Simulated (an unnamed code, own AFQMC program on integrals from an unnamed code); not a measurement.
# The carbon atom (singlet): AFQMC on the coupled-cluster ladder, cc-pVTZ

Aim: compute the carbon atom (singlet) with auxiliary-field quantum Monte Carlo on the same integrals as coupled cluster, and set the energies side by side.

Computed with the unnamed code, Gaussian basis, and an in-house AFQMC program on its integrals; all values are calculated. Level: cc-pVTZ, frozen cores.

The runs, in order: Full CI; PBE (unrestricted); r2SCAN (unrestricted); PBE0 (unrestricted); B3LYP (unrestricted); wB97M-V (unrestricted); B2PLYP (unrestricted); CCSD(T) on RHF; Full CI; CCSDT(Q) on RHF; Phaseless AFQMC, CISD trial on RHF; Phaseless AFQMC, single-determinant trial on RHF; Free-projection AFQMC, CISD trial on RHF; Phaseless AFQMC, first-order trial on RHF; UHF; CCSD(T) on UHF; Full CI; CCSDT(Q) on UHF; Phaseless AFQMC, CISD trial on UHF; Phaseless AFQMC, single-determinant trial on UHF; Phaseless AFQMC, first-order trial on UHF.

2 further runs of the same task are left out: 2 that didn't finish.

### Step 1. The atom

A free atom, in its lowest state of this spin that the program finds.

1 atom, charge 0, spin multiplicity 1.

### Step 2. Full CI

File in.yaml:

```yaml
crystal:
  periodic: [false, false, false]
  atoms:
    - {symbol: C, position_ang: [0.000000, 0.000000, 0.000000]}
basis:
  gaussian: {orbitals: cc-pVTZ}
correlation: {method: fci, electrons: outside_noble_gas}
```

The run is started by

```console
> dft run in.yaml --threads 1 --pin off --events-out ev --progress --plain --max-ram 1382MiB
```

Output (excerpt; [...] marks lines left out):

```text
Functional definition: HF
  name "HF"
  cite "Fock, Z. Phys. 61, 126 (1930) doi:10.1007/BF01340294"
  parent pbe
[...]
280 factors; integrals over basis functions are off by at most 2.9e-8 eV
[...]
mean field -1023.20772665 eV, -37.6021903993 hartree, gradient 2.5e-7 eV, S^2 0.000000; 3 other end points of the search recorded, 0 dependent functions left out; unrestricted orbitals would lower it
[...]
unrestricted determinant -1025.03333349 eV, -37.6692802134 hartree, S^2 1.0169
1 core orbitals not correlated: weight in the atoms' cores, before any rotation towards them, 1.000 or more for the frozen orbitals, at most 0.000 for the correlated occupied ones
reference -1023.20772665 eV, -37.6021903993 hartree; 2, 2 occupied and 27, 27 virtual orbitals, 280 factors
state -1026.74127602 eV, -37.7320459434 hartree
Total energy: -1026.74127602 eV, -37.7320459434 hartree
```

Run time: 1.7 s. Hardware: 1 thread of Intel Xeon Platinum 8375C at 2.90GHz (Ice Lake), shared host.

From the report: 20,944 determinants, symmetry Ag.

### Step 3. PBE (unrestricted)

File in.yaml:

```yaml
crystal:
  periodic: [false, false, false]
  atoms:
    - {symbol: C, position_ang: [0.000000, 0.000000, 0.000000]}
basis:
  gaussian: {orbitals: cc-pVTZ}
magnetization: {spin_polarized: true, initial_magnetization: 0}
hamiltonian: {xc: {name: PBE}}
output: {orbitals: {seedname: orbitals}}
```

The command is unchanged.

Output (excerpt; [...] marks lines left out):

```text
Functional definition: PBE
  name "PBE"
  cite "Perdew, Burke & Ernzerhof, Phys. Rev. Lett. 77, 3865 (1996) doi:10.1103/PhysRevLett.77.3865"
  parent pbe
[...]
164 factors; their error is unknown
[...]
mean field -1028.07005309 eV, -37.7808776002 hartree, gradient 6.1e-6 eV, S^2 1.005537; 9 other end points of the search recorded, 0 dependent functions left out
reference -1028.07007483 eV, -37.7808783990 hartree; 3, 3 occupied and 27, 27 virtual orbitals, 164 factors
Total energy: -1028.07007483 eV, -37.7808783990 hartree
```

It took 0.99 s on 1 thread of Intel Xeon Platinum 8375C at 2.90GHz (Ice Lake), shared host.

From the report: ⟨S²⟩ of the determinant 1.006 (pure singlet: 0.00). The determinant is far from a pure spin state, so its energy mixes those of several spin states (harmless only where they are near-degenerate, as at dissociation).

### Step 4. r2SCAN (unrestricted)

in.yaml, as its differences from that of step 3:

```diff
@@ -7,3 +7,2 @@
 magnetization: {spin_polarized: true, initial_magnetization: 0}
-hamiltonian: {xc: {name: PBE}}
-output: {orbitals: {seedname: orbitals}}
+hamiltonian: {xc: {name: r2SCAN}}
```

Same command.

Output (excerpt; [...] marks lines left out):

```text
Functional definition: r2SCAN
  name "r2SCAN"
  cite "Furness, Kaplan, Ning, Perdew & Sun, J. Phys. Chem. Lett. 11, 8208 (2020) doi:10.1021/acs.jpclett.0c02405"
  cite "Furness, Kaplan, Ning, Perdew & Sun, J. Phys. Chem. Lett. 11, 9248 (2020) doi:10.1021/acs.jpclett.0c03077"
  parent r2scan
[...]
164 factors; their error is unknown
[...]
mean field -1028.94164940 eV, -37.8129081738 hartree, gradient 2.1e-5 eV, S^2 1.011295; 6 other end points of the search recorded, 0 dependent functions left out
reference -1028.94165598 eV, -37.8129084154 hartree; 3, 3 occupied and 27, 27 virtual orbitals, 164 factors
Total energy: -1028.94165598 eV, -37.8129084154 hartree
```

It took 1.8 s on 1 thread of Intel Xeon Platinum 8375C at 2.90GHz (Ice Lake), shared host.

From the report: ⟨S²⟩ of the determinant 1.011 (pure singlet: 0.00). The determinant is far from a pure spin state, so its energy mixes those of several spin states (harmless only where they are near-degenerate, as at dissociation).

### Step 5. PBE0 (unrestricted)

in.yaml, as its differences from that of step 4:

```diff
@@ -7,2 +7,3 @@
 magnetization: {spin_polarized: true, initial_magnetization: 0}
-hamiltonian: {xc: {name: r2SCAN}}
+hamiltonian: {xc: {name: PBE0}}
+output: {orbitals: {seedname: orbitals}}
```

Same command.

Output (excerpt; [...] marks lines left out):

```text
Functional definition: PBE0
  name "PBE0"
  cite "Adamo & Barone, J. Chem. Phys. 110, 6158 (1999) doi:10.1063/1.478522"
  cite "Perdew, Burke & Ernzerhof, Phys. Rev. Lett. 77, 3865 (1996) doi:10.1103/PhysRevLett.77.3865"
  parent pbe
[...]
173 factors; their error is unknown
[...]
mean field -1028.30073542 eV, -37.7893550195 hartree, gradient 1.8e-5 eV, S^2 1.007291; 4 other end points of the search recorded, 0 dependent functions left out
reference -1028.30075190 eV, -37.7893556249 hartree; 3, 3 occupied and 27, 27 virtual orbitals, 173 factors
Total energy: -1028.30075190 eV, -37.7893556249 hartree
```

Run time: 0.36 s. Hardware: 1 thread of Intel Xeon Platinum 8375C at 2.90GHz (Ice Lake), shared host.

From the report: ⟨S²⟩ of the determinant 1.007 (pure singlet: 0.00). The determinant is far from a pure spin state, so its energy mixes those of several spin states (harmless only where they are near-degenerate, as at dissociation).

### Step 6. B3LYP (unrestricted)

in.yaml, as its differences from that of step 5:

```diff
@@ -7,3 +7,2 @@
 magnetization: {spin_polarized: true, initial_magnetization: 0}
-hamiltonian: {xc: {name: PBE0}}
-output: {orbitals: {seedname: orbitals}}
+hamiltonian: {xc: {name: B3LYP}}
```

Launched as before.

Output (excerpt; [...] marks lines left out):

```text
Functional definition: B3LYP
  name "B3LYP"
  cite "Stephens, Devlin, Chabalowski & Frisch, J. Phys. Chem. 98, 11623 (1994) doi:10.1021/j100096a001"
  cite "Becke, Phys. Rev. A 38, 3098 (1988) doi:10.1103/PhysRevA.38.3098"
  cite "Lee, Yang & Parr, Phys. Rev. B 37, 785 (1988) doi:10.1103/PhysRevB.37.785"
  cite "Vosko, Wilk & Nusair, Can. J. Phys. 58, 1200 (1980) doi:10.1139/p80-159"
[...]
164 factors; their error is unknown
[...]
mean field -1029.80620244 eV, -37.8446799121 hartree, gradient 1.9e-6 eV, S^2 1.005563; 5 other end points of the search recorded, 0 dependent functions left out
reference -1029.80634621 eV, -37.8446851953 hartree; 3, 3 occupied and 27, 27 virtual orbitals, 164 factors
Total energy: -1029.80634621 eV, -37.8446851953 hartree
```

Run time: 0.57 s. Hardware: 1 thread of Intel Xeon Platinum 8375C at 2.90GHz (Ice Lake), shared host.

From the report: ⟨S²⟩ of the determinant 1.006 (pure singlet: 0.00). The determinant is far from a pure spin state, so its energy mixes those of several spin states (harmless only where they are near-degenerate, as at dissociation).

### Step 7. wB97M-V (unrestricted)

in.yaml, as its differences from that of step 6:

```diff
@@ -7,2 +7,3 @@
 magnetization: {spin_polarized: true, initial_magnetization: 0}
-hamiltonian: {xc: {name: B3LYP}}
+hamiltonian: {xc: {name: wB97M-V}}
+output: {orbitals: {seedname: orbitals}}
```

Same command.

Output (excerpt; [...] marks lines left out):

```text
Functional definition: wB97M-V
  name "wB97M-V"
  cite "Mardirossian & Head-Gordon, J. Chem. Phys. 144, 214110 (2016) doi:10.1063/1.4952647"
  cite "Becke, J. Chem. Phys. 107, 8554 (1997) doi:10.1063/1.475007"
  cite "Vydrov & Van Voorhis, J. Chem. Phys. 133, 244103 (2010) doi:10.1063/1.3521275"
  # Of w^i u^j: cxij and so on, Table III.
[...]
  gx(w, u) = 1 - cx + cx01*u + cx10*w
[...]
      + integral(e_c_pw_mod_opposite_spin*gos(b97_w_opposite, b97_u_opposite)) + vv10(b, c)
164 factors; their error is unknown
39 factors; integrals over basis functions are off by at most 2.9e-5 eV
[...]
mean field -1029.16118632 eV, -37.8209760068 hartree, gradient 1.2e-5 eV, S^2 1.002320; 3 other end points of the search recorded, 0 dependent functions left out
reference -1029.16120781 eV, -37.8209767964 hartree; 3, 3 occupied and 27, 27 virtual orbitals, 164 factors
Total energy: -1029.16120781 eV, -37.8209767964 hartree
```

Run time: 0.99 s. Hardware: 1 thread of Intel Xeon Platinum 8375C at 2.90GHz (Ice Lake), shared host.

From the report: ⟨S²⟩ of the determinant 1.002 (pure singlet: 0.00). The determinant is far from a pure spin state, so its energy mixes those of several spin states (harmless only where they are near-degenerate, as at dissociation).

### Step 8. B2PLYP (unrestricted)

File in.yaml:

```yaml
crystal:
  periodic: [false, false, false]
  atoms:
    - {symbol: C, position_ang: [0.000000, 0.000000, 0.000000]}
basis:
  gaussian: {orbitals: cc-pVTZ}
magnetization: {spin_polarized: true, initial_magnetization: 0}
hamiltonian: {xc: {name: B2PLYP}}
correlation: {electrons: outside_noble_gas}
```

The command is unchanged.

Output (excerpt; [...] marks lines left out):

```text
Functional definition: B2PLYP
  name "B2PLYP"
  cite "Grimme, J. Chem. Phys. 124, 034108 (2006) doi:10.1063/1.2148954"
  cite "Becke, Phys. Rev. A 38, 3098 (1988) doi:10.1103/PhysRevA.38.3098"
  cite "Lee, Yang & Parr, Phys. Rev. B 37, 785 (1988) doi:10.1103/PhysRevB.37.785"
[...]
172 factors; integrals over basis functions are off by at most 1.5e-4 eV
[...]
mean field -1028.25933227 eV, -37.7878334817 hartree, gradient 1.9e-6 eV, S^2 1.009180; 4 other end points of the search recorded, 0 dependent functions left out
1 core orbitals not correlated: weight in the atoms' cores, before any rotation towards them, 1.000 or more for the frozen orbitals, at most 0.000 for the correlated occupied ones
reference -1028.25942489 eV, -37.7878368856 hartree; 2, 2 occupied and 27, 27 virtual orbitals, 172 factors
second order -2.17926817 eV of doubles, -0.00000000 eV of singles
Total energy: -1028.84782730 eV, -37.8094602752 hartree
```

It took 0.51 s on 1 thread of Intel Xeon Platinum 8375C at 2.90GHz (Ice Lake), shared host.

From the report: ⟨S²⟩ of the determinant 1.009 (pure singlet: 0.00). The determinant is far from a pure spin state, so its energy mixes those of several spin states (harmless only where they are near-degenerate, as at dissociation).

### Step 9. CCSD(T) on RHF

File in.yaml:

```yaml
crystal:
  periodic: [false, false, false]
  atoms:
    - {symbol: C, position_ang: [0.000000, 0.000000, 0.000000]}
basis:
  gaussian: {orbitals: cc-pVTZ}
magnetization: {spin_polarized: false}
correlation: {method: ccsd_t, electrons: outside_noble_gas, hamiltonian_folder: ham}
```

Same command.

Output (excerpt; [...] marks lines left out):

```text
Functional definition: HF
  name "HF"
  cite "Fock, Z. Phys. 61, 126 (1930) doi:10.1007/BF01340294"
  parent pbe
[...]
172 factors; integrals over basis functions are off by at most 1.5e-4 eV
[...]
mean field -1023.20772739 eV, -37.6021904265 hartree, gradient 2.7e-6 eV, S^2 0.000000; 4 other end points of the search recorded, 0 dependent functions left out; unrestricted orbitals would lower it
[...]
reference -1023.20772739 eV, -37.6021904265 hartree; 2, 2 occupied and 27, 27 virtual orbitals, 172 factors
second order -2.31118189 eV of doubles, -0.00000000 eV of singles
cycle   1  -2.78516127 eV  change   -4.7e-1 eV  update   6.1e-2
[...]
cycle  12  -3.26581159 eV  change   -3.8e-6 eV  update   4.9e-7
perturbative correction -0.13604275 eV, -0.0049994790 hartree
Total energy: -1026.60958173 eV, -37.7272062678 hartree
```

It took 0.24 s on 1 thread of Intel Xeon Platinum 8375C at 2.90GHz (Ice Lake), shared host.

From the report: correlation -3.4019 eV; T1 0.008; largest double amplitude 0.28.

This run also writes the integrals to the folder ham.

### Step 10. Full CI

File in.yaml:

```yaml
hamiltonian:
  integrals:
    folder: ../ham
correlation: {method: fci}
```

Launched as before.

Output:

```text
Functional definition: HF
  name "HF"
  cite "Fock, Z. Phys. 61, 126 (1930) doi:10.1007/BF01340294"
  parent pbe
  exchange = exact_x
  correlation = 0
reference -1023.20772739 eV, -37.6021904265 hartree; 2, 2 occupied and 27, 27 virtual orbitals, 172 factors
state -1026.74126508 eV, -37.7320455414 hartree
Total energy: -1026.74126508 eV, -37.7320455414 hartree
```

Run time: 0.84 s. Hardware: 1 thread of Intel Xeon Platinum 8375C at 2.90GHz (Ice Lake), shared host.

From the report: 20,944 determinants.

### Step 11. CCSDT(Q) on RHF

File in.yaml:

```yaml
crystal:
  periodic: [false, false, false]
  atoms:
    - {symbol: C, position_ang: [0.000000, 0.000000, 0.000000]}
basis:
  gaussian: {orbitals: cc-pVTZ}
magnetization: {spin_polarized: false}
correlation: {method: ccsdt_q, electrons: outside_noble_gas}
```

Launched as before.

Output (excerpt; [...] marks lines left out):

```text
Functional definition: HF
  name "HF"
  cite "Fock, Z. Phys. 61, 126 (1930) doi:10.1007/BF01340294"
  parent pbe
[...]
280 factors; integrals over basis functions are off by at most 2.9e-8 eV
[...]
mean field -1023.20772665 eV, -37.6021903993 hartree, gradient 2.5e-7 eV, S^2 0.000000; 4 other end points of the search recorded, 0 dependent functions left out; unrestricted orbitals would lower it
[...]
reference -1023.20772665 eV, -37.6021903993 hartree; 2, 2 occupied and 27, 27 virtual orbitals, 280 factors
second order -2.31120519 eV of doubles, -0.00000000 eV of singles
cycle   1  -2.78517694 eV  change   -4.7e-1 eV  update   6.4e-2
[...]
cycle  16  -3.42704387 eV  change   -3.0e-7 eV  update   7.0e-8
perturbative correction -0.05313435 eV, -0.0019526513 hartree
Total energy: -1026.68790487 eV, -37.7300845899 hartree
```

It took 0.48 s on 1 thread of Intel Xeon Platinum 8375C at 2.90GHz (Ice Lake), shared host.

From the report: correlation -3.4802 eV; T1 0.008; largest double amplitude 0.38.

### Step 12. Phaseless AFQMC, CISD trial on RHF

It reads the integrals that the CCSD(T) run on this determinant wrote.

The run is started by

```console
> afqmc ham --method phaseless --trial cisd --walkers 160 --populations 1 --least-time 40 --time-step 0.005 --steps-per-block 50 --equilibration-blocks 28 --max-blocks 300 --target-error 0.00024 --factor-cut 1e-05 --seed 4797 --release-times 0.24,0.5,1,1.5 --release-step 0.02 --release-every 4 --taylor-order 6
```

Output:

```text
orbitals 29  electrons 2 2  factors 171 of 172
reference energy -37.60219043 Eh
CCSD correlation -0.12001628 Eh in 13 cycles, weight of the determinant in the CISD state 0.8041
energy of the start -37.722207 Eh
 block  time / (1/Eh)  mean weight  energy / Eh
     1     0.250  1.0000  -37.722037
     2     0.500  1.0005  -37.722258
     3     0.750  1.0007  -37.722661
     4     1.000  1.0006  -37.723310
     5     1.250  1.0008  -37.724204
     6     1.500  0.9999  -37.723801
     7     1.750  0.9993  -37.724271
     8     2.000  1.0001  -37.724217
     9     2.250  1.0004  -37.722995
    10     2.500  0.9995  -37.724255
    13     3.250  0.9997  -37.724404
    19     4.750  0.9994  -37.725965
    25     6.250  1.0010  -37.726683
    31     7.750  1.0007  -37.726902
    37     9.250  1.0007  -37.728848
    43    10.750  1.0001  -37.731917
    49    12.250  0.9991  -37.724724
    55    13.750  1.0007  -37.728730
    61    15.250  1.0003  -37.728987
    67    16.750  0.9987  -37.729441
    73    18.250  1.0015  -37.727584
    79    19.750  0.9997  -37.728379
    85    21.250  1.0004  -37.727487
    91    22.750  1.0008  -37.730929
    97    24.250  1.0013  -37.728756
   103    25.750  1.0012  -37.728601
   109    27.250  0.9991  -37.723975
   115    28.750  1.0002  -37.729589
   121    30.250  0.9998  -37.726345
   127    31.750  1.0011  -37.729025
   133    33.250  1.0007  -37.732013
   139    34.750  1.0010  -37.730676
   145    36.250  1.0008  -37.726702
   151    37.750  1.0002  -37.729082
   157    39.250  1.0005  -37.729509
   163    40.750  1.0005  -37.728286
   169    42.250  1.0006  -37.727616
   175    43.750  0.9992  -37.731935
   181    45.250  1.0010  -37.728613
   187    46.750  1.0004  -37.725781
   193    48.250  0.9983  -37.728195
   199    49.750  1.0004  -37.725829
   205    51.250  1.0010  -37.727053
   211    52.750  1.0011  -37.724336
   217    54.250  0.9998  -37.730034
   223    55.750  1.0011  -37.726037
   229    57.250  1.0006  -37.728828
   235    58.750  1.0003  -37.729713
   241    60.250  1.0005  -37.727464
   247    61.750  1.0006  -37.730435
blocks merged  error / Eh  count
     1  0.000176  220
     2  0.000196  110
     4  0.000236  55
     8  0.000237  27
    16  0.000288  13
released: time / (1/Eh)  energy / Eh  error  mean overlap
  0.24  -37.729468  0.000366  1.0026
  0.50  -37.729445  0.000464  1.0028
  1.00  -37.729921  0.000435  0.9992
  1.50  -37.729433  0.000568  1.0014
energy -37.728785 +/- 0.000237 Eh
```

Energy -1026.6525 ± 0.0064 eV. Caveats: constraint bias not in the error.

### Step 13. Phaseless AFQMC, single-determinant trial on RHF

It reads the integrals that the CCSD(T) run on this determinant wrote.

The run is started by

```console
> afqmc ham --method phaseless --trial hf --walkers 320 --populations 1 --least-time 40 --time-step 0.005 --steps-per-block 20 --equilibration-blocks 112 --max-blocks 600 --target-error 0.00072 --factor-cut 1e-05 --seed 6153 --taylor-order 6
```

Output:

```text
orbitals 29  electrons 2 2  factors 171 of 172
reference energy -37.60219043 Eh
CCSD correlation -0.12001628 Eh in 13 cycles, weight of the determinant in the CISD state 0.8041
energy of the start -37.602190 Eh
 block  time / (1/Eh)  mean weight  energy / Eh
     1     0.100  0.9996  -37.624504
     2     0.200  1.0006  -37.641310
     3     0.300  1.0008  -37.653692
     4     0.400  1.0003  -37.664144
     5     0.500  1.0000  -37.670300
     6     0.600  1.0006  -37.678269
     7     0.700  1.0002  -37.679995
     8     0.800  0.9998  -37.682575
     9     0.900  0.9995  -37.688465
    10     1.000  1.0007  -37.692874
    18     1.800  0.9998  -37.703422
    35     3.500  1.0006  -37.713093
    52     5.200  0.9997  -37.707178
    69     6.900  1.0005  -37.714694
    86     8.600  1.0005  -37.711433
   103    10.300  1.0008  -37.723571
   120    12.000  1.0005  -37.736492
   137    13.700  1.0001  -37.719815
   154    15.400  0.9996  -37.726697
   171    17.100  1.0011  -37.735417
   188    18.800  0.9987  -37.727048
   205    20.500  1.0013  -37.772009
   222    22.200  0.9999  -37.733937
   239    23.900  1.0011  -37.709733
   256    25.600  1.0009  -37.725621
   273    27.300  0.9986  -37.733559
   290    29.000  0.9998  -37.719999
   307    30.700  1.0001  -37.732111
   324    32.400  0.9998  -37.750790
   341    34.100  1.0009  -37.744343
   358    35.800  1.0006  -37.730650
   375    37.500  0.9992  -37.721972
   392    39.200  1.0000  -37.738802
   409    40.900  1.0002  -37.744098
   426    42.600  1.0006  -37.741015
   443    44.300  0.9999  -37.719684
   460    46.000  0.9994  -37.728246
   477    47.700  1.0007  -37.738691
   494    49.400  1.0010  -37.738622
   511    51.100  0.9997  -37.742323
   528    52.800  1.0007  -37.738418
   545    54.500  0.9994  -37.729308
   562    56.200  1.0003  -37.746325
   579    57.900  0.9995  -37.730086
   596    59.600  1.0021  -37.756863
   613    61.300  1.0007  -37.728804
   630    63.000  1.0014  -37.735090
   647    64.700  1.0001  -37.723875
   664    66.400  0.9995  -37.721823
   681    68.100  1.0009  -37.759595
   698    69.800  1.0009  -37.725012
blocks merged  error / Eh  count
     1  0.000581  600
     2  0.000740  300
     4  0.000956  150
     8  0.001198  75
    16  0.001418  37
    32  0.001522  18
    64  0.001514  9
energy -37.733349 +/- 0.001522 Eh
```

Energy -1026.7767 ± 0.0414 eV. Caveats: constraint bias not in the error; error above the target.

### Step 14. Free-projection AFQMC, CISD trial on RHF

It reads the integrals that the CCSD(T) run on this determinant wrote.

The run is started by

```console
> afqmc ham --method free --trial cisd --walkers 160 --time-step 0.03 --max-blocks 80 --target-error 0.00024 --factor-cut 1e-05 --seed 4611 --times 0,0.3,0.6,1.2,1.8,2.4,3.6,4.8,6 --taylor-order 8
```

Output:

```text
orbitals 29  electrons 2 2  factors 171 of 172
reference energy -37.60219043 Eh
CCSD correlation -0.12001628 Eh in 13 cycles, weight of the determinant in the CISD state 0.8041
repeat  energy at the last time / Eh  error
    10  -37.730005  0.001710
    20  -37.729455  0.001827
    30  -37.731014  0.001531
    40  -37.730789  0.001287
    50  -37.730715  0.001390
    60  -37.730479  0.001355
    70  -37.729900  0.001201
    80  -37.729494  0.001084
time / (1/Eh)  energy / Eh  error  mean overlap
  0.00  -37.722211  0.000102  1.2464
  0.30  -37.725916  0.000129  1.2533
  0.60  -37.727368  0.000147  1.2495
  1.20  -37.728726  0.000138  1.2461
  1.80  -37.729468  0.000184  1.2460
  2.40  -37.729334  0.000269  1.2549
  3.60  -37.730296  0.000424  1.2553
  4.80  -37.729834  0.000626  1.2538
  6.00  -37.729494  0.001084  1.2972
energy -37.729494 +/- 0.001084 Eh
```

Energy -1026.6718 ± 0.0295 eV. The run doesn't count as converged. Caveats: remainder of the start not in the error; error above the target.

[end of part 1 of 2]
